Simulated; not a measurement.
# CH₇ClOSi₂: single points with varied inputs

Aim: run CH₇ClOSi₂ under a spread of inputs, and see what each costs and gives.

The runs use an electronic-structure code, Gaussian basis; the settings change from run to run.

### Step 1. The geometry

The structure was relaxed beforehand with PBE0-D4 in a triple-zeta def2 set.

12 atoms, charge 0, spin multiplicity 1.

Atoms are counted from 1 here; the program's logs count them from 0.

Bond lengths: C1–O2 1.411 Å, C1–H6 1.096 Å, C1–H7 1.096 Å, C1–H8 1.091 Å, O2–Si3 1.645 Å, Si3–Si4 2.339 Å, Si3–H9 1.492 Å, Si3–H10 1.492 Å, Si4–Cl5 2.068 Å, Si4–H11 1.484 Å, Si4–H12 1.484 Å. Angles: O2–C1–H6 111.3°, O2–C1–H7 111.3°, O2–C1–H8 108.3°, H6–C1–H7 108.6°, H6–C1–H8 108.6°, H7–C1–H8 108.6°, C1–O2–Si3 122.8°, O2–Si3–Si4 106.7°, O2–Si3–H9 111.1°, O2–Si3–H10 111.1°, Si4–Si3–H9 110.3°, Si4–Si3–H10 110.3°, H9–Si3–H10 107.3°, Si3–Si4–Cl5 106.4°, Si3–Si4–H11 112.7°, Si3–Si4–H12 112.7°, Cl5–Si4–H11 107.8°, Cl5–Si4–H12 107.8° and more.

### Step 2. wB97/def2-mTZVP

Options: relativity set to scalar.

File in.yaml:

```yaml
crystal:
  periodic: [false, false, false]
  atoms:
    - {symbol: C, position_ang: [1.054747, 1.939114, -0.770972]}
    - {symbol: O, position_ang: [0.071442, 0.960047, -0.517504]}
    - {symbol: Si, position_ang: [0.378243, -0.408161, 0.343496]}
    - {symbol: Si, position_ang: [-1.621214, -1.619179, 0.416491]}
    - {symbol: Cl, position_ang: [-1.224248, -3.339928, 1.491804]}
    - {symbol: H, position_ang: [1.893746, 1.523547, -1.340686]}
    - {symbol: H, position_ang: [1.441611, 2.366602, 0.161117]}
    - {symbol: H, position_ang: [0.598474, 2.738300, -1.356961]}
    - {symbol: H, position_ang: [0.836941, -0.082550, 1.725660]}
    - {symbol: H, position_ang: [1.451456, -1.220109, -0.301270]}
    - {symbol: H, position_ang: [-2.709158, -0.888262, 1.113394]}
    - {symbol: H, position_ang: [-2.095139, -2.024522, -0.930570]}
basis:
  gaussian: {orbitals: def2-mTZVP}
hamiltonian: {xc: {name: wB97}, pseudopotentials: {relativity: scalar}}
output: {forces: true}
```

Run with:

```bash
> dft run in.yaml --threads 4 --pin off --events-out ev --progress --plain --max-ram 10444MiB
```

The program printed, shortened:

```text
Functional definition: wB97
  name "wB97"
  cite "Chai & Head-Gordon, J. Chem. Phys. 128, 084106 (2008) doi:10.1063/1.2834918"
  cite "Becke, J. Chem. Phys. 107, 8554 (1997) doi:10.1063/1.475007"
[...]
  # The coefficients of nought are those of the uniform gas.
[...]
      + integral(e_c_pw_opposite_spin*poly(b97_u_opposite, 1, cos1, cos2, cos3, cos4))
1301 factors; their error is unknown
500 factors; integrals over basis functions are off by at most 1.4e-5 eV
[...]
mean field -31543.57769610 eV, -1159.2050993269 hartree, gradient 1.6e-5 eV, S^2 0.000000; 0 other end points of the search recorded, 0 dependent functions left out
[...]
reference -31543.57768287 eV, -1159.2050988406 hartree; 33, 33 occupied and 97, 97 virtual orbitals, 1301 factors
Total energy: -31543.57768287 eV, -1159.2050988406 hartree
Relativity: scalar
Atom 0 at     1.054747     1.939114    -0.770972 Å, force     0.189232     0.203285    -0.057050 eV/Å
Atom 1 at     0.071442     0.960047    -0.517504 Å, force    -0.305188     0.062510    -0.126881 eV/Å
Atom 2 at     0.378243    -0.408161     0.343496 Å, force     0.058726    -0.381134     0.231586 eV/Å
Atom 3 at    -1.621214    -1.619179     0.416491 Å, force    -0.042034     0.202191    -0.126131 eV/Å
Atom 4 at    -1.224248    -3.339928     1.491804 Å, force     0.006252    -0.092674     0.054489 eV/Å
Atom 5 at     1.893746     1.523547    -1.340686 Å, force     0.016500    -0.014129    -0.013586 eV/Å
Atom 6 at     1.441611     2.366602     0.161117 Å, force     0.004905     0.006967     0.024193 eV/Å
Atom 7 at     0.598474     2.738300    -1.356961 Å, force     0.008685     0.014316    -0.005434 eV/Å
Atom 8 at     0.836941    -0.082550     1.725660 Å, force    -0.030122    -0.015852    -0.086832 eV/Å
Atom 9 at     1.451456    -1.220109    -0.301270 Å, force    -0.067551     0.053065     0.035992 eV/Å
Atom 10 at    -2.709158    -0.888262     1.113394 Å, force     0.106639    -0.068215    -0.052358 eV/Å
Atom 11 at    -2.095139    -2.024522    -0.930570 Å, force     0.053956     0.029671     0.122013 eV/Å
Dipole moment:     0.200206     0.464837    -0.198595 e Å
```

Run time: 4.3 s. Hardware: 4 threads of Arm Neoverse V1, shared host; peak memory 0.31 GiB.

Largest force 0.450 eV/Å, dipole 2.61 D.

### Step 3. B2GP-PLYP/STO-3G

Set apart from the defaults: multiplicity 3, atoms shaken by 0.03 Å.

File in.yaml:

```yaml
crystal:
  periodic: [false, false, false]
  atoms:
    - {symbol: C, position_ang: [1.035045, 1.923966, -0.710120]}
    - {symbol: O, position_ang: [0.060303, 0.989994, -0.535882]}
    - {symbol: Si, position_ang: [0.350115, -0.447627, 0.303251]}
    - {symbol: Si, position_ang: [-1.627818, -1.562669, 0.380640]}
    - {symbol: Cl, position_ang: [-1.263997, -3.321938, 1.462939]}
    - {symbol: H, position_ang: [1.880224, 1.588016, -1.333699]}
    - {symbol: H, position_ang: [1.415241, 2.349065, 0.173086]}
    - {symbol: H, position_ang: [0.540291, 2.762937, -1.373005]}
    - {symbol: H, position_ang: [0.880655, -0.061113, 1.730613]}
    - {symbol: H, position_ang: [1.453993, -1.199172, -0.286890]}
    - {symbol: H, position_ang: [-2.705458, -0.906599, 1.035871]}
    - {symbol: H, position_ang: [-2.094652, -1.947328, -0.952164]}
basis:
  gaussian: {orbitals: STO-3G}
magnetization: {spin_polarized: true, initial_magnetization: 2}
hamiltonian: {xc: {name: B2GP-PLYP}}
output: {forces: true}
```

Launched as before.

The program printed, shortened:

```text
Functional definition: B2GP-PLYP
  name "B2GP-PLYP"
  cite "Karton, Tarnopolsky, Lamère, Schatz & Martin, J. Phys. Chem. A 112, 12868 (2008) doi:10.1021/jp801805p"
  cite "Becke, Phys. Rev. A 38, 3098 (1988) doi:10.1103/PhysRevA.38.3098"
  cite "Lee, Yang & Parr, Phys. Rev. B 37, 785 (1988) doi:10.1103/PhysRevB.37.785"
[...]
529 factors; integrals over basis functions are off by at most 3.6e-5 eV
[...]
mean field -31085.36284936 eV, -1142.3660142983 hartree, gradient 2.1e-6 eV, S^2 2.005993; 8 other end points of the search recorded, 0 dependent functions left out
17 core orbitals not correlated: weight in the atoms' cores, before any rotation towards them, 0.999 or more for the frozen orbitals, at most 0.000 for the correlated occupied ones
reference -31085.36295694 eV, -1142.3660182519 hartree; 17, 15 occupied and 10, 12 virtual orbitals, 529 factors
[...]
Atom 2 at     0.350115    -0.447627     0.303251 Å, force     0.159538    -8.457599     6.499180 eV/Å
Atom 3 at    -1.627818    -1.562669     0.380640 Å, force     1.734903     0.317426    -0.833419 eV/Å
Atom 4 at    -1.263997    -3.321938     1.462939 Å, force    -0.384916    -2.327536     1.126839 eV/Å
Atom 5 at     1.880224     1.588016    -1.333699 Å, force     0.168704    -0.736578     0.262691 eV/Å
Atom 6 at     1.415241     2.349065     0.173086 Å, force     0.773304     0.736619     2.316231 eV/Å
Atom 7 at     0.540291     2.762937    -1.373005 Å, force     1.422606    -1.086520     1.643007 eV/Å
Atom 8 at     0.880655    -0.061113     1.730613 Å, force    -0.879661    -0.676820    -2.268868 eV/Å
Atom 9 at     1.453993    -1.199172    -0.286890 Å, force    -0.227473    -0.126774     0.284605 eV/Å
Atom 10 at    -2.705458    -0.906599     1.035871 Å, force    -0.338032     0.472002     0.137463 eV/Å
Atom 11 at    -2.094652    -1.947328    -0.952164 Å, force     0.148942     0.208188     0.512974 eV/Å
Dipole moment:     0.512338     1.489902    -0.679688 e Å
```

Wall time 4.8 s (4 threads of Arm Neoverse V1, shared host).

Largest force 10.668 eV/Å, dipole 8.24 D, ⟨S²⟩ 2.006.

### Step 4. wB97X/aug-cc-pVTZ

This run has coordinates scaled by 1.05.

File in.yaml:

```yaml
crystal:
  periodic: [false, false, false]
  atoms:
    - {symbol: C, position_ang: [1.107484, 2.036070, -0.809521]}
    - {symbol: O, position_ang: [0.075014, 1.008049, -0.543379]}
    - {symbol: Si, position_ang: [0.397155, -0.428569, 0.360671]}
    - {symbol: Si, position_ang: [-1.702275, -1.700138, 0.437316]}
    - {symbol: Cl, position_ang: [-1.285460, -3.506925, 1.566394]}
    - {symbol: H, position_ang: [1.988433, 1.599725, -1.407720]}
    - {symbol: H, position_ang: [1.513691, 2.484933, 0.169173]}
    - {symbol: H, position_ang: [0.628397, 2.875215, -1.424809]}
    - {symbol: H, position_ang: [0.878788, -0.086678, 1.811943]}
    - {symbol: H, position_ang: [1.524029, -1.281114, -0.316334]}
    - {symbol: H, position_ang: [-2.844616, -0.932675, 1.169064]}
    - {symbol: H, position_ang: [-2.199896, -2.125748, -0.977098]}
basis:
  gaussian: {orbitals: aug-cc-pVTZ}
hamiltonian: {xc: {name: wB97X}}
output: {forces: true}
```

Launched as before.

The program printed, shortened:

```text
Functional definition: wB97X
  name "wB97X"
  cite "Chai & Head-Gordon, J. Chem. Phys. 128, 084106 (2008) doi:10.1063/1.2834918"
  cite "Becke, J. Chem. Phys. 107, 8554 (1997) doi:10.1063/1.475007"
[...]
  # The coefficients of nought are those of the uniform gas.
[...]
      + exact_x_lr(omega)
[...]
      + integral(e_c_pw_opposite_spin*poly(b97_u_opposite, 1, cos1, cos2, cos3, cos4))
1891 factors; their error is unknown
651 factors; integrals over basis functions are off by at most 2.5e-5 eV
[...]
mean field -31478.74379102 eV, -1156.8224972612 hartree, gradient 4.9e-5 eV, S^2 0.000000; 0 other end points of the search recorded, 0 dependent functions left out
[...]
reference -31478.74372198 eV, -1156.8224947240 hartree; 33, 33 occupied and 370, 370 virtual orbitals, 1891 factors
Total energy: -31478.74372198 eV, -1156.8224947240 hartree
[...]
Atom 2 at     0.397155    -0.428569     0.360671 Å, force     0.185048     0.639544    -0.303954 eV/Å
Atom 3 at    -1.702275    -1.700138     0.437316 Å, force    -0.141256    -0.166763     0.048406 eV/Å
Atom 4 at    -1.285460    -3.506925     1.566394 Å, force    -0.271749     1.210453    -0.753290 eV/Å
Atom 5 at     1.988433     1.599725    -1.407720 Å, force    -1.349923     0.541403     0.886467 eV/Å
Atom 6 at     1.513691     2.484933     0.169173 Å, force    -0.666168    -0.733959    -1.385246 eV/Å
Atom 7 at     0.628397     2.875215    -1.424809 Å, force     0.585267    -1.357195     0.938039 eV/Å
Atom 8 at     0.878788    -0.086678     1.811943 Å, force    -0.395400    -0.231849    -1.135360 eV/Å
Atom 9 at     1.524029    -1.281114    -0.316334 Å, force    -0.889131     0.681994     0.493123 eV/Å
Atom 10 at    -2.844616    -0.932675     1.169064 Å, force     0.928831    -0.660857    -0.541783 eV/Å
Atom 11 at    -2.199896    -2.125748    -0.977098 Å, force     0.418390     0.283811     1.156197 eV/Å
Dipole moment:     0.212943     0.455642    -0.189582 e Å
```

Wall time 26 s (4 threads of Arm Neoverse V1, shared host); peak memory 2.6 GiB.

Largest force 1.751 eV/Å, dipole 2.58 D.

### Step 5. revPBE/aug-pcseg-2

Set apart from the defaults: charge -1, multiplicity 2, atoms shaken by 0.15 Å.

File in.yaml:

```yaml
crystal:
  periodic: [false, false, false]
  atoms:
    - {symbol: C, position_ang: [1.194720, 1.940277, -0.913743]}
    - {symbol: O, position_ang: [0.194042, 1.038759, -0.211335]}
    - {symbol: Si, position_ang: [0.167716, -0.343073, 0.286849]}
    - {symbol: Si, position_ang: [-1.352684, -1.830785, 0.255900]}
    - {symbol: Cl, position_ang: [-0.973472, -3.392768, 1.515650]}
    - {symbol: H, position_ang: [1.997436, 1.695178, -1.119397]}
    - {symbol: H, position_ang: [1.262095, 2.315907, 0.291804]}
    - {symbol: H, position_ang: [0.475990, 2.805759, -1.505804]}
    - {symbol: H, position_ang: [1.051234, -0.160734, 1.866871]}
    - {symbol: H, position_ang: [1.556529, -1.025155, -0.227528]}
    - {symbol: H, position_ang: [-2.816576, -0.716703, 1.142360]}
    - {symbol: H, position_ang: [-2.289375, -2.081469, -0.953948]}
basis:
  gaussian: {orbitals: aug-pcseg-2}
total_charge: -1
magnetization: {spin_polarized: true, initial_magnetization: 1}
hamiltonian: {xc: {name: revPBE}}
output: {forces: true}
```

Same command.

The program printed, shortened:

```text
Functional definition: revPBE
  name "revPBE"
  cite "Zhang & Yang, Phys. Rev. Lett. 80, 890 (1998) doi:10.1103/PhysRevLett.80.890"
  cite "Perdew, Burke & Ernzerhof, Phys. Rev. Lett. 77, 3865 (1996) doi:10.1103/PhysRevLett.77.3865"
[...]
1817 factors; their error is unknown
[...]
mean field -31467.61865043 eV, -1156.4136558852 hartree, gradient 2.7e-6 eV, S^2 0.752915; 10 other end points of the search recorded, 0 dependent functions left out
[...]
reference -31467.61874447 eV, -1156.4136593412 hartree; 34, 33 occupied and 369, 370 virtual orbitals, 1817 factors
Total energy: -31467.61874447 eV, -1156.4136593412 hartree
Atom 0 at     1.194720     1.940277    -0.913743 Å, force   -17.178833     8.534249     8.492586 eV/Å
Atom 1 at     0.194042     1.038759    -0.211335 Å, force    -0.938180     7.010985    -5.362078 eV/Å
Atom 2 at     0.167716    -0.343073     0.286849 Å, force     5.396960    -6.478739     4.461122 eV/Å
Atom 3 at    -1.352684    -1.830785     0.255900 Å, force    -4.345493     0.856070    -0.202765 eV/Å
Atom 4 at    -0.973472    -3.392768     1.515650 Å, force    -0.090616    -1.449028     1.176061 eV/Å
Atom 5 at     1.997436     1.695178    -1.119397 Å, force    13.784001    -5.185523    -4.626114 eV/Å
Atom 6 at     1.262095     2.315907     0.291804 Å, force     1.228788     1.032245    -3.276716 eV/Å
Atom 7 at     0.475990     2.805759    -1.505804 Å, force     2.566861    -2.563123     1.205020 eV/Å
Atom 8 at     1.051234    -0.160734     1.866871 Å, force    -1.509500    -0.529481    -1.246037 eV/Å
Atom 9 at     1.556529    -1.025155    -0.227528 Å, force    -1.025775     0.264570    -0.200961 eV/Å
Atom 10 at    -2.816576    -0.716703     1.142360 Å, force     1.534745    -1.505311    -0.674445 eV/Å
Atom 11 at    -2.289375    -2.081469    -0.953948 Å, force     0.577042     0.013086     0.254328 eV/Å
Dipole moment:    -0.227947    -0.569707    -0.160407 e Å
```

Wall time 2.1 min (4 threads of Arm Neoverse V1, shared host); peak memory 2.5 GiB.

Largest force 20.978 eV/Å, ⟨S²⟩ 0.753.

[end of part 1 of 2]
